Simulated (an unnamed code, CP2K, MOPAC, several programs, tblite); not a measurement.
Li2MgBr4 (Cmmm) from semi-empirical methods to plane-wave DFT

Li2MgBr4 (Cmmm) from a database structure, relaxed with r2SCAN in the unnamed code, was computed with several methods. It is orthorhombic, Cmmm (No. 65); a = 7.794 Å, b = 11.023 Å, c = 3.865 Å in the conventional setting, 23.72 Å³ an atom. Li is surrounded by 6 Br at 2.75–2.76 Å; Mg is surrounded by 6 Br at 2.67–2.68 Å; Br is surrounded by 2 Mg at 2.68 Å and 2 Li at 2.76 Å; Br is surrounded by 1 Mg at 2.67 Å and 4 Li at 2.75 Å. Calculated for a static, non-magnetic cell.

```xyz
7
Lattice="3.8972 -5.5113 0.0000 3.8972 5.5113 0.0000 0.0000 0.0000 3.8649" Properties=species:S:1:pos:R:3 pbc="T T T"
Li    1.9486    2.7557    1.9325
Li    1.9486   -2.7557    1.9325
Mg    0.0000    0.0000    0.0000
Br    1.8570    0.0000    1.9325
Br    5.9374    0.0000    1.9325
Br    3.8972   -2.8429    0.0000
Br    3.8972    2.8429    0.0000
```

Gaps and times are for a single point on this cell; volume and bulk modulus come from each method's own relaxation or energy curve at fixed shape, which is too stiff where a cell has free coordinates or axes. Times are rough, from shared hosts (Arm Neoverse V1), and each method has its own mesh and cell size. A double dagger marks a value from a curve with shape and coordinates held. PM6 (MOPAC), PM7 (MOPAC), GFN1-xTB (tblite), GFN2-xTB (tblite) treat a cluster of cells at its zone centre, which samples few k points: where these miss a band edge, the gap comes out too large for that reason alone. Gaps from k meshes are read at a limited set of points (mesh, symmetry points, PBE's band edges), so each method's own least gap may be somewhat smaller. xTB and the PM methods were fitted mostly to molecules, and can miss a solid's gap by electronvolts. Minimal bases can be far off for gaps. d marks a direct gap, i an indirect one (no mark: not told apart), a dash a value that wasn't computed or didn't pass its checks.

| method | kind | gap (eV) | own volume (Å³/atom) | bulk modulus (GPa) | atoms computed | processor time |
| --- | --- | --- | --- | --- | --- | --- |
| GFN1-xTB (tblite) | tight binding | 2.40 | 23.78‡ | 36‡ | 42 | – |
| light PBE (260 eV, its own mesh) | light plane-wave | 4.62 d | – | – | 7 | 2.6 s |
| PM7 (MOPAC) | semi-empirical | 8.38 | 25.00‡ | 49‡ | 42 | – |
| GFN2-xTB (tblite) | tight binding | 5.90 | 24.94‡ | 30‡ | 42 | – |
| PM6 (MOPAC) | semi-empirical | 7.26 | – | – | 42 | – |
| PBE | semilocal | 4.59 d | 24.41 | 30‡ | 7 | 12 s |
| r2SCAN | semilocal | 5.41 d | 23.72 | 33‡ | 7 | 23 s |
| PBE/SZV (CP2K) | small basis | 3.74 d | – | – | 7 | – |
| PBE/DZVP (CP2K) | small basis | 4.53 d | – | – | 7 | – |

Against r2SCAN (5.41 eV) the nearest gap at the points sampled is that of GFN2-xTB (tblite) (+0.49 eV) and the farthest that of GFN1-xTB (tblite) (-3.01 eV). r2SCAN is only a yardstick of convenience: semilocal gaps usually lie below measured ones, which GLLB-SC and hybrids aim to mend.

Volumes against r2SCAN's: PBE +2.9 %.

Runs without a result: GLLB-SC (GPAW) (single point, out of time).

The runs are scalar-relativistic, without spin-orbit coupling.
